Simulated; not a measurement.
# CaAl2Ge2: a trial structure relaxed

Aim: relax CaAl2Ge2 from this start, structure reported for this formula (P-3m1, No. 164), and see where it ends.

Computed with an electronic-structure code (DFT r2SCAN, scalar-relativistic, plane waves, PAW, unless a step's input says otherwise).

### Step 1. The structure to begin with

Symmetry: P-3m1, No. 164, trigonal system. The conventional cell has a = 4.176 Å, b = 4.176 Å, c = 7.177 Å, α = 90.00°, β = 90.00°, γ = 120.00°. Ca (site symmetry -3m) is surrounded by 6 Ge at 3.06 Å. Around Al (site symmetry 3m) lie 4 Ge at 2.53 to 2.63 Å. Around Ge (site symmetry 3m) lie 4 Al at 2.53 to 2.63 Å and 3 Ca at 3.06 Å.

As a file:

```cif
data_structure
_symmetry_space_group_name_H-M 'P-3m1'
_symmetry_Int_Tables_number 164
_cell_length_a 4.1759
_cell_length_b 4.1759
_cell_length_c 7.1767
_cell_angle_alpha 90.000
_cell_angle_beta 90.000
_cell_angle_gamma 120.000
_cell_volume 108.38
loop_
_atom_site_label
_atom_site_type_symbol
_atom_site_symmetry_multiplicity
_atom_site_Wyckoff_symbol
_atom_site_fract_x
_atom_site_fract_y
_atom_site_fract_z
_atom_site_occupancy
Ca1 Ca 1 a 0.00000 0.00000 0.00000 1
Al1 Al 2 d 0.33333 0.66667 0.62930 1
Ge1 Ge 2 d 0.33333 0.66667 0.26217 1
```

### Step 2. Probe: one point at the start

input.yaml

```yaml
crystal:
  lattice:
    - [4.1759019556, 0.0, 0.0]
    - [-2.0879509778, 3.6164371773, 0.0]
    - [0.0, 0.0, 7.1767]
  atoms:
    - { symbol: Ca, position: [0.0, 0.0, 0.0] }
    - { symbol: Al, position: [0.3333333333, 0.6666666667, 0.6293] }
    - { symbol: Al, position: [0.6666666667, 0.3333333333, 0.3707] }
    - { symbol: Ge, position: [0.3333333333, 0.6666666667, 0.26217] }
    - { symbol: Ge, position: [0.6666666667, 0.3333333333, 0.73783] }
basis:
  ecutwfc: 500
kpoints:
  mp_grid: { grid: [6, 6, 4] }
hamiltonian:
  xc: r2scan
scf:
  occupations: { method: gaussian, width: 0.1 }
  lower_state_search: "off"
output:
  forces: true
  stress: true
  eigenvalues: true
```

Started as:

```
$ dft run input.yaml --threads 1 --pin off --max-ram 2560MiB --backend cpu --events-out ev --progress --plain --runs-dir out
```

Standard output:

```text
[... 39 lines left out ...]
SCF 1 converged in 7 iterations: F = -11510.692381 eV  dr2 = 4.03e-8
SCF converged after 7 iterations
Free energy (F): -11510.692381 eV
Harris-Foulkes:  -11510.692381 eV  (|F-HF|=1.60e-10)
Internal energy: -11510.690564 eV  (E = F + TS)
E sigma→0 (E₀):  -11510.691473 eV
Entropy (-TS):   -0.001818 eV (-0.364 meV/atom)
Fermi energy:    8.006133 eV
--- Per-component energies (eV) ---
  E_band       = -441.724873
  E_kinetic    = 548.010642
  E_local      = -6022.620807  (includes V_loc(G=0)·N_el)
  E_nonlocal   = 921.541010
  E_hartree    = 2601.030161
  E_xc         = -349.673006
  E_vxc        = -393.404531  (∫ρ·V_xc dr)
  E_paw        = -5877.703232  (= ΣΔE_a)
  E_vpaw       = -719.000288  (= ΣTr[D̂ρ^β])
  E_aug_tail   = 0.000023  (compensation charges beyond the density's cutoff)
  E_vtau       = 21.689294  (kinetic-family band-sum trace: ∫τ·v_τ [+ j·A + Jᵃ·Aᵃ] dr)
  E_ewald      = -3328.762942
  E_core_change = -2.512413  (= ΣΔE_core)
  E_smearing   = -0.001818  (= −TS)
  E_closure    = 0.000000  (closes the sum)
  Σ components = -11510.692381   (vs F -11510.692381, Δ=0.00e0)
--- Forces (eV/Å), atoms counted from 1 ---
  atom   1  Ca    -0.00000000     0.00000000     0.00000000
  atom   2  Al    -0.00000000    -0.00000000    -0.08735135
  atom   3  Al     0.00000000     0.00000000     0.08735135
  atom   4  Ge     0.00000000    -0.00000000     0.02280667
  atom   5  Ge     0.00000000     0.00000000    -0.02280667
  max |Σ_I F_I| component: 1.85e-17 eV/Å
--- Stress (GPa, compression-positive) ---
       -0.223025      -0.000000       0.000000
       -0.000000      -0.223025      -0.000000
        0.000000      -0.000000      -0.891428
  P = ⅓ Tr σ = -0.4458 GPa (-4.458 kbar)
--- Band table (eV; the first three rows and the last of 24) ---
  k-point 0: bands = ["-35.0733", "-16.5583", "-16.5583", "-16.5551", "-16.5551", "-16.5490", "-16.5487", "-16.5290", "-16.5290", "-16.5284", "-16.5284", "-15.2486", "-15.1799", "-15.1799", "-3.6672", "-1.6970", "2.3847", "6.4594", "6.4594", "7.8952", "8.1437", "8.1437", "8.8151", "9.6390", "10.3980", "10.3980", "10.6288"]
  k-point 1: bands = ["-35.0733", "-16.5598", "-16.5598", "-16.5536", "-16.5536", "-16.5491", "-16.5487", "-16.5290", "-16.5290", "-16.5283", "-16.5283", "-15.2487", "-15.1799", "-15.1799", "-3.5741", "-1.9430", "2.9525", "6.5817", "6.5817", "6.6924", "7.7976", "7.7976", "8.5782", "10.1872", "10.3249", "10.3249", "11.1383"]
  k-point 2: bands = ["-35.0733", "-16.5608", "-16.5608", "-16.5526", "-16.5526", "-16.5492", "-16.5486", "-16.5290", "-16.5290", "-16.5283", "-16.5283", "-15.2488", "-15.1799", "-15.1799", "-3.4566", "-2.1933", "3.8280", "5.4370", "6.7788", "6.7788", "7.4276", "7.4276", "8.6183", "10.1251", "10.1577", "10.1577", "11.8878"]
  k-point 23: bands = ["-35.0687", "-16.5610", "-16.5569", "-16.5569", "-16.5504", "-16.5447", "-16.5447", "-16.5291", "-16.5291", "-16.5285", "-16.5272", "-15.2297", "-15.2297", "-15.2215", "-1.2321", "-1.2321", "2.1967", "2.1967", "3.5096", "4.6643", "6.0352", "6.0352", "9.4852", "9.4852", "11.1959", "11.8718", "12.7317"]
```

It took 13 s on 1 thread of Arm Neoverse V2, shared host; peak memory 0.62 GiB.

The probe gives pressure -0.4 GPa, largest force 0.09 eV/Å, gap on this mesh none (metal). By this gap the next run takes a mesh of 12×12×6.

### Step 3. Relaxing cell and atoms

Edit input.yaml of step 2 so:

```diff
@@ -14,3 +14,3 @@
 kpoints:
-  mp_grid: { grid: [6, 6, 4] }
+  mp_grid: { grid: [12, 12, 6] }
 hamiltonian:
@@ -19,3 +19,2 @@
   occupations: { method: gaussian, width: 0.1 }
-  lower_state_search: "off"
 output:
@@ -24 +23,6 @@
   eigenvalues: true
+relax:
+  adjacent_minimum: "off"
+  f_tol: 0.01
+  max_steps: 80
+  cell: { stress_tol: 0.05 }
```

Started as:

```
$ dft run input.yaml --threads 1 --pin off --max-ram 2560MiB --backend cpu --events-out ev --progress --plain --runs-dir out
```

Standard output:

```text
Warning: RAYON_NUM_THREADS=1 ignored (pool sized by the plan → 1); use --threads N
Engine: dft, aarch64-unknown-linux-gnu
Pseudopotentials: kind: paw
Pseudopotential: Ca, paw, valence charge 10, recommended cutoff 500 eV (meta_gga), Ca.paw
Pseudopotential: Al, paw, valence charge 3, recommended cutoff 500 eV (meta_gga), Al.paw
Pseudopotential: Ge, paw, valence charge 14, recommended cutoff 500 eV (meta_gga), Ge.paw
Functional definition: r2SCAN
  parameter k0 = 0.174
  parameter k1 = 0.065
  parameter a1 = 4.9479
  exchange = r2scan_x(k0 = k0, k1 = k1, a1 = a1)
  correlation = r2scan_c
Crystal: 5 atoms, lattice volume = 108.382 Å³
Basis set: ecut = 500 eV, 2769 PW (Γ), exchange–correlation on 128×128×216 points (64 copies of the dense FFT grid, shifted against one another)
Bands: 27, of which v1, the nominal top of the filled ones, is band 22 counted from 1 (21 counted from 0)
Symmetry: 12 space group operations
Space group: P-3m1 (ITA 164), of the structure as read, at distance tolerance 4.8e-5 Å
k-points: 100 of 864
Non-local potential: Ca, projectors of the file, l = 0: 3, l = 1: 2, l = 2: 2
Non-local potential: Al, projectors of the file, l = 0: 2, l = 1: 2, l = 2: 1
Non-local potential: Ge, projectors of the file, l = 0: 2, l = 1: 2, l = 2: 3, l = 3: 1
PAW form: soft (Blöchl's): semilocal exchange-correlation on the pseudo side does not see the compensation charge
PAW frozen core: Ca, regenerated for the run's functional (the file was generated under x = pbe(κ = 0.804, μ = 0.2195149727645171), c = pbe(β = 0.06672455060314922))
PAW frozen core: Al, regenerated for the run's functional (the file was generated under x = pbe(κ = 0.804, μ = 0.2195149727645171), c = pbe(β = 0.06672455060314922))
PAW frozen core: Ge, regenerated for the run's functional (the file was generated under x = pbe(κ = 0.804, μ = 0.2195149727645171), c = pbe(β = 0.06672455060314922))
PAW one-centre angular grid: Ca, 302 points (default); XC on 160 Gauss nodes
PAW one-centre angular grid: Al, 302 points (default); XC on 160 Gauss nodes
PAW one-centre angular grid: Ge, 590 points (default); XC on 160 Gauss nodes
Initial density: superposition of atomic densities (neutral atoms: chi_scale 0, normalization atom), corrected by the library's trained network
Initial wavefunctions: pseudopotential atomic-orbital guess
Functional: x = r2scan, c = r2scan; τ floored in thin density (d = 2e-4 eV/Å³)
SCF iter   1: F=—  HF=-11510.645928 eV  |F-HF|=—  |Δ(HF+E_count)|=         —  Δρ=5.83e-3  dr2=5.97e-2  dr2_τ=1.85e-2  ethr=1.77e-3  ⟨swp⟩=7.8  Hψ=13521  notcnv=0
preconditioner: auto → Kerker (q_TF=auto, 2.348 Å⁻¹)  [metal: Δε(μ)=0.069 eV  Ē_g=7.386 eV  σ=0.100 eV  W_gap=0.37  n_scr=22 (ndim 8)  ℏωp=14.3 eV  f_vac=0.000  D(μ)=0.32/eV (n_scr^D=0)]
SCF iter   2: F=—  HF=-11510.719725 eV  |F-HF|=—  |Δ(HF+E_count)|=   7.38e-2  Δρ=3.21e-3  dr2=2.13e-2  dr2_τ=1.09e-4  ethr=1.36e-4  ⟨swp⟩=2.0  Hψ=6012  notcnv=0  defer=88
SCF iter   3: F=—  HF=-11510.715215 eV  |F-HF|=—  |Δ(HF+E_count)|=   4.51e-3  Δρ=1.59e-3  dr2=5.41e-3  dr2_τ=6.94e-5  ethr=4.83e-5  ⟨swp⟩=2.9  Hψ=3918  notcnv=0  defer=88
SCF iter   4: F=—  HF=-11510.713934 eV  |F-HF|=—  |Δ(HF+E_count)|=   1.28e-3  Δρ=4.27e-4  dr2=2.10e-4  dr2_τ=1.56e-5  ethr=1.23e-5  ⟨swp⟩=2.0  Hψ=3473  notcnv=0  defer=88
SCF iter   5: F=—  HF=-11510.714007 eV  |F-HF|=—  |Δ(HF+E_count)|=   7.23e-5  Δρ=1.07e-4  dr2=2.21e-5  dr2_τ=4.19e-7  ethr=4.76e-7  ⟨swp⟩=2.0  Hψ=3695  notcnv=0  defer=88
SCF iter   6: F=—  HF=-11510.714011 eV  |F-HF|=—  |Δ(HF+E_count)|=   4.24e-6  Δρ=2.06e-5  dr2=6.57e-7  dr2_τ=2.31e-8  ethr=5.03e-8  ⟨swp⟩=2.0  Hψ=3801  notcnv=0  defer=87
SCF iter   7: F=-11510.714011 eV  HF=-11510.714011 eV  |F-HF|=1.81e-8  |Δ(HF+E_count)|=   3.06e-7  Δρ=6.37e-6  dr2=7.01e-8  dr2_τ=6.77e-10  ethr=2.27e-10  ⟨swp⟩=9.4  Hψ=12723  notcnv=0
SCF 1 converged in 7 iterations: F = -11510.714011 eV  dr2 = 7.01e-8
relax step   1: F+E_penalty+E_count = -11510.71401120 eV  Δ(F+E_penalty+E_count) = +0.000e0 eV  max|allowed force component| = 7.261e-2 eV/Å  Δτ_max = 0.0000 Å  P = -0.415 GPa  Ω = 108.382 Å³  (7 SCF iters, dr2 threshold 1.00e-7 eV, accepted)
Crystal: 5 atoms, lattice volume = 107.419 Å³
Basis set: ecut = 500 eV, 2709 PW (Γ), exchange–correlation on 128×128×216 points (64 copies of the dense FFT grid, shifted against one another)
Initial density: handed on by an earlier stage of this run
Initial wavefunctions: those handed on with the density
iter 1 solved again at ethr=1.02e-6 eV; its pass at ethr=3.10e-3 eV (dr2=4.50e-4 eV) is discarded
SCF iter   1: F=—  HF=-11510.714402 eV  |F-HF|=—  |Δ(HF+E_count)|=         —  Δρ=4.93e-4  dr2=4.60e-4  dr2_τ=1.14e-3  ethr=1.02e-6  ⟨swp⟩=2.0  Hψ=15076  notcnv=0
preconditioner: auto → Kerker (q_TF=auto, 2.351 Å⁻¹)  [metal: Δε(μ)=0.066 eV  Ē_g=7.332 eV  σ=0.100 eV  W_gap=0.36  n_scr=22 (ndim 8)  ℏωp=14.3 eV  f_vac=0.001  D(μ)=0.41/eV (n_scr^D=0)]
SCF iter   2: F=—  HF=-11510.716047 eV  |F-HF|=—  |Δ(HF+E_count)|=   1.65e-3  Δρ=3.56e-4  dr2=3.26e-4  dr2_τ=1.37e-6  ethr=1.02e-6  ⟨swp⟩=2.0  Hψ=4901  notcnv=0
SCF iter   3: F=—  HF=-11510.715991 eV  |F-HF|=—  |Δ(HF+E_count)|=   5.62e-5  Δρ=1.10e-4  dr2=2.54e-5  dr2_τ=2.28e-6  ethr=7.40e-7  ⟨swp⟩=2.0  Hψ=3122  notcnv=0
SCF iter   4: F=—  HF=-11510.715999 eV  |F-HF|=—  |Δ(HF+E_count)|=   7.90e-6  Δρ=4.81e-5  dr2=7.67e-6  dr2_τ=2.39e-7  ethr=5.77e-8  ⟨swp⟩=2.0  Hψ=3178  notcnv=0
SCF iter   5: F=—  HF=-11510.715999 eV  |F-HF|=—  |Δ(HF+E_count)|=   1.67e-7  Δρ=1.67e-5  dr2=9.10e-7  dr2_τ=8.98e-9  ethr=1.74e-8  ⟨swp⟩=2.0  Hψ=3154  notcnv=0
SCF iter   6: F=-11510.715999 eV  HF=-11510.715999 eV  |F-HF|=1.72e-7  |Δ(HF+E_count)|=   3.29e-8  Δρ=9.35e-6  dr2=1.05e-7  dr2_τ=1.48e-9  ethr=1.14e-9  ⟨swp⟩=5.9  Hψ=10767  notcnv=0
SCF 2 converged in 6 iterations: F = -11510.715999 eV  dr2 = 1.05e-7
relax step   2: F+E_penalty+E_count = -11510.71599869 eV  Δ(F+E_penalty+E_count) = -1.987e-3 eV  max|allowed force component| = 1.173e-2 eV/Å  Δτ_max = 0.0108 Å  P = +0.124 GPa  Ω = 107.419 Å³  energy of the carried Pulay correction = +1.609e-4 eV  (6 SCF iters, dr2 threshold 5.00e-7 eV, accepted)
Crystal: 5 atoms, lattice volume = 107.616 Å³
Basis set: ecut = 500 eV, 2721 PW (Γ), exchange–correlation on 128×128×216 points (64 copies of the dense FFT grid, shifted against one another)
iter 1 solved again at ethr=9.16e-8 eV; its pass at ethr=3.10e-3 eV (dr2=4.03e-5 eV) is discarded
SCF iter   1: F=—  HF=-11510.716005 eV  |F-HF|=—  |Δ(HF+E_count)|=         —  Δρ=1.42e-4  dr2=4.34e-5  dr2_τ=6.98e-5  ethr=9.16e-8  ⟨swp⟩=2.0  Hψ=14637  notcnv=0
preconditioner: auto → Kerker (q_TF=auto, 2.350 Å⁻¹)  [metal: Δε(μ)=0.069 eV  Ē_g=7.332 eV  σ=0.100 eV  W_gap=0.38  n_scr=22 (ndim 8)  ℏωp=14.3 eV  f_vac=0.002  D(μ)=0.41/eV (n_scr^D=0)]
SCF iter   2: F=—  HF=-11510.716099 eV  |F-HF|=—  |Δ(HF+E_count)|=   9.41e-5  Δρ=9.71e-5  dr2=2.50e-5  dr2_τ=8.42e-8  ethr=9.16e-8  ⟨swp⟩=2.0  Hψ=4901  notcnv=0
SCF iter   3: F=—  HF=-11510.716094 eV  |F-HF|=—  |Δ(HF+E_count)|=   4.52e-6  Δρ=2.96e-5  dr2=6.57e-7  dr2_τ=1.26e-7  ethr=5.68e-8  ⟨swp⟩=2.0  Hψ=3158  notcnv=0
SCF iter   4: F=—  HF=-11510.716095 eV  |F-HF|=—  |Δ(HF+E_count)|=   2.34e-7  Δρ=1.64e-5  dr2=1.96e-7  dr2_τ=1.28e-8  ethr=1.49e-9  ⟨swp⟩=2.0  Hψ=4800  notcnv=0
SCF iter   5: F=-11510.716095 eV  HF=-11510.716095 eV  |F-HF|=6.62e-8  |Δ(HF+E_count)|=   1.01e-7  Δρ=4.70e-6  dr2=7.50e-8  dr2_τ=2.29e-9  ethr=1.77e-10  ⟨swp⟩=5.2  Hψ=10688  notcnv=0
SCF 3 converged in 5 iterations: F = -11510.716095 eV  dr2 = 7.50e-8
relax step   3: F+E_penalty+E_count = -11510.71609458 eV  Δ(F+E_penalty+E_count) = -9.589e-5 eV  max|allowed force component| = 3.846e-3 eV/Å  Δτ_max = 0.0020 Å  P = +0.013 GPa  Ω = 107.616 Å³  energy of the carried Pulay correction = +1.280e-4 eV  (5 SCF iters, dr2 threshold 7.78e-8 eV, accepted)
Initial wavefunctions: pseudopotential atomic-orbital guess (no wavefunctions were taken with the density)
iter 1 solved again at ethr=3.96e-7 eV; its pass at ethr=3.10e-3 eV (dr2=1.74e-4 eV) is discarded
SCF iter   1: F=—  HF=-11510.715968 eV  |F-HF|=—  |Δ(HF+E_count)|=         —  Δρ=7.77e-6  dr2=7.68e-8  dr2_τ=2.77e-8  ethr=3.96e-7  ⟨swp⟩=3.0  Hψ=20059  notcnv=0
eigensolver tolerance schedule: the retry pair's looser diagonalisation over-reported the residual by 2269.41 of it (diagonalisation noise at 0.41 of the residual, at the tolerance the schedule requests for it); recorded, not acted on — ethr = c·dr2/N_el stays at c = 1.0e-1
preconditioner: auto → Kerker (q_TF=auto, 2.350 Å⁻¹)  [metal: Δε(μ)=0.068 eV  Ē_g=7.332 eV  σ=0.100 eV  W_gap=0.37  n_scr=22 (ndim 8)  ℏωp=14.3 eV  f_vac=0.002  D(μ)=0.41/eV (n_scr^D=0)]
SCF iter   2: F=—  HF=-11510.715967 eV  |F-HF|=—  |Δ(HF+E_count)|=   5.03e-7  Δρ=5.38e-6  dr2=4.45e-8  dr2_τ=1.56e-9  ethr=1.74e-10  ⟨swp⟩=2.5  Hψ=4989  notcnv=0
SCF iter   3: F=—  HF=-11510.715967 eV  |F-HF|=—  |Δ(HF+E_count)|=   3.77e-9  Δρ=2.75e-6  dr2=2.10e-8  dr2_τ=3.21e-10  ethr=1.01e-10  ⟨swp⟩=1.0  Hψ=2700  notcnv=0
SCF iter   4: F=—  HF=-11510.715967 eV  |F-HF|=—  |Δ(HF+E_count)|=  3.13e-10  Δρ=8.57e-7  dr2=1.80e-9  dr2_τ=4.24e-11  ethr=4.77e-11  ⟨swp⟩=2.0  Hψ=3095  notcnv=0
SCF iter   5: F=-11510.715967 eV  HF=-11510.715967 eV  |F-HF|=3.64e-12  |Δ(HF+E_count)|=  7.64e-11  Δρ=1.88e-7  dr2=4.96e-11  dr2_τ=1.44e-12  ethr=1.00e-12  ⟨swp⟩=3.5  Hψ=11017  notcnv=0
SCF 4 converged in 5 iterations: F = -11510.715967 eV  dr2 = 4.96e-11
relax step   4: F+E_penalty+E_count = -11510.71596744 eV  Δ(F+E_penalty+E_count) = +1.271e-4 eV  max|allowed force component| = 3.912e-3 eV/Å  Δτ_max = 0.0000 Å  P = +0.012 GPa  Ω = 107.616 Å³  stress off target by 2.38e-2 GPa  SCF on the basis re-selected at this cell (its energy is not comparable with the rows above)  (5 SCF iters)
basis re-selected at this cell: Δ(F+E_penalty+E_count) = +1.271e-4 eV, ΔP = -0.001 GPa vs the last step (what re-selecting the basis moved, of the pressure what is left beyond the Pulay correction that the steps carried, after the strain that the cell walked since its last selection, with what the two solves' SCF thresholds leave and, on support functions, any second-order correction that the steps lacked; it is no measure of the basis error at this ecutwfc). This SCF's stress stands 2.38e-2 GPa from its target on what of the cell is left free (relax.cell.stress_tol is 5.00e-2 GPa) and its largest allowed force component is 3.91e-3 eV/Å (relax.f_tol is 1.00e-2 eV/Å): within both
SCF converged after 5 iterations
Free energy (F): -11510.715967 eV
Harris-Foulkes:  -11510.715967 eV  (|F-HF|=3.64e-12)
Internal energy: -11510.713926 eV  (E = F + TS)
E sigma→0 (E₀):  -11510.714947 eV
Entropy (-TS):   -0.002041 eV (-0.408 meV/atom)
Fermi energy:    8.088053 eV
--- Per-component energies (eV) ---
  E_band       = -438.522691
  E_kinetic    = 548.463450
  E_local      = -6011.536169  (includes V_loc(G=0)·N_el)
  E_nonlocal   = 921.571366
  E_hartree    = 2596.951275
  E_xc         = -349.910000
  E_vxc        = -393.725700  (∫ρ·V_xc dr)
  E_paw        = -5877.652644  (= ΣΔE_a)
  E_vpaw       = -718.894176  (= ΣTr[D̂ρ^β])
  E_aug_tail   = 0.000021  (compensation charges beyond the density's cutoff)
  E_vtau       = 21.696134  (kinetic-family band-sum trace: ∫τ·v_τ [+ j·A + Jᵃ·Aᵃ] dr)
  E_ewald      = -3336.088812
  E_core_change = -2.512413  (= ΣΔE_core)
  E_smearing   = -0.002041  (= −TS)
  E_closure    = -0.000000  (closes the sum)
  Σ components = -11510.715967   (vs F -11510.715967, Δ=0.00e0)
--- Forces (eV/Å), atoms counted from 1 ---
  atom   1  Ca     0.00000000    -0.00000000     0.00000000
  atom   2  Al     0.00000000     0.00000000    -0.00176900
  atom   3  Al     0.00000000    -0.00000000     0.00176900
  atom   4  Ge    -0.00000000     0.00000000    -0.00391150
  atom   5  Ge     0.00000000    -0.00000000     0.00391150
  max |Σ_I F_I| component: 4.63e-17 eV/Å
--- Stress (GPa, compression-positive) ---
        0.006720       0.000000      -0.000000
        0.000000       0.006720      -0.000000
       -0.000000       0.000000       0.023825
  P = ⅓ Tr σ = 0.0124 GPa (0.124 kbar)
--- Band table (eV; the first three rows and the last of 100) ---
  k-point 0: bands = ["-34.9690", "-16.4851", "-16.4851", "-16.4816", "-16.4816", "-16.4759", "-16.4756", "-16.4553", "-16.4553", "-16.4546", "-16.4546", "-15.1469", "-15.0771", "-15.0771", "-3.6384", "-1.6282", "2.4238", "6.5142", "6.5142", "7.9572", "8.2331", "8.2331", "8.9082", "9.7316", "10.4698", "10.4698", "10.7481"]
  k-point 1: bands = ["-34.9690", "-16.4860", "-16.4860", "-16.4807", "-16.4807", "-16.4759", "-16.4755", "-16.4553", "-16.4553", "-16.4546", "-16.4546", "-15.1470", "-15.0771", "-15.0771", "-3.5936", "-1.7552", "2.6966", "6.5710", "6.5710", "7.3323", "8.0507", "8.0507", "8.6816", "10.2093", "10.4967", "10.4967", "10.9694"]
  k-point 2: bands = ["-34.9690", "-16.4872", "-16.4872", "-16.4796", "-16.4796", "-16.4760", "-16.4754", "-16.4553", "-16.4553", "-16.4546", "-16.4546", "-15.1471", "-15.0771", "-15.0771", "-3.4891", "-2.0061", "3.3674", "6.1859", "6.7210", "6.7210", "7.6999", "7.6999", "8.6781", "10.2597", "10.3119", "10.3119", "11.5469"]
  k-point 99: bands = ["-34.9643", "-16.4879", "-16.4837", "-16.4837", "-16.4769", "-16.4714", "-16.4714", "-16.4554", "-16.4554", "-16.4548", "-16.4534", "-15.1283", "-15.1283", "-15.1191", "-1.1884", "-1.1884", "2.2628", "2.2628", "3.5535", "4.7404", "6.0940", "6.0940", "9.5816", "9.5816", "11.2656", "11.9585", "12.8262"]
--- Relaxed structure (3 steps of the walk, 3 accepted, 1 SCFs on fresh bases) ---
  F+E_penalty+E_count = -11510.71596744 eV   max|allowed force component| = 3.912e-3 eV/Å   (the final SCF, on the basis selected at the relaxed cell)
  cell:  # Å, volume = 107.6155 Å³
    - [4.169591452283272, 1.3494664626301687e-33, -2.5836450751455604e-18]
    - [-2.084795726141636, 3.6109721210797643, 1.2918225375727792e-18]
    - [-4.440249270181306e-18, 3.8653190238021666e-34, 7.147551013411502]
  atoms:
    - { symbol: Ca, position: [1.9327081997993111e-35, -2.1301959359183972e-35, -1.2085801802895531e-20] }
    - { symbol: Al, position: [0.33333333333333326, 0.6666666666666665, 0.6278288822893973] }
    - { symbol: Al, position: [0.6666666666666665, 0.33333333333333326, 0.37217111771060263] }
    - { symbol: Ge, position: [0.33333333333333326, 0.6666666666666665, 0.26147680088485803] }
    - { symbol: Ge, position: [0.6666666666666665, 0.33333333333333326, 0.738523199115142] }
```

Wall time 2.8 min (1 thread of Arm Neoverse V2, shared host); peak memory 0.79 GiB.

Relaxation path:

```
step  energy from step 1 (eV/cell)  largest force component (eV/Å)  pressure (GPa)  volume (Å³)
   1                        0.0000                          0.0726           -0.41       108.38
   2                       -0.0020                          0.0117            0.12       107.42
   3                       -0.0021                          0.0038            0.01       107.62
   4                       -0.0020                          0.0039            0.01       107.62
```

Step 1 is the start. Step 4 repeats the geometry before it on a plane-wave basis chosen anew for that cell, so its energy need not be comparable with the rows above.

|  | before | after | change |
| --- | --- | --- | --- |
| a (Å) | 4.176 | 4.170 | -0.2 % |
| b (Å) | 4.176 | 4.170 | -0.2 % |
| c (Å) | 7.177 | 7.148 | -0.4 % |
| volume (Å³/atom) | 21.68 | 21.52 | -0.7 % |
| shortest distance (Å) | 2.534 | 2.534 | 0.0 % |
| space group (0.01 Å) | P-3m1 | P-3m1 | same |

Forces and stress were held to the start's 12 operations: a distortion of lower symmetry was not tested.

[end of part 1 of 2]
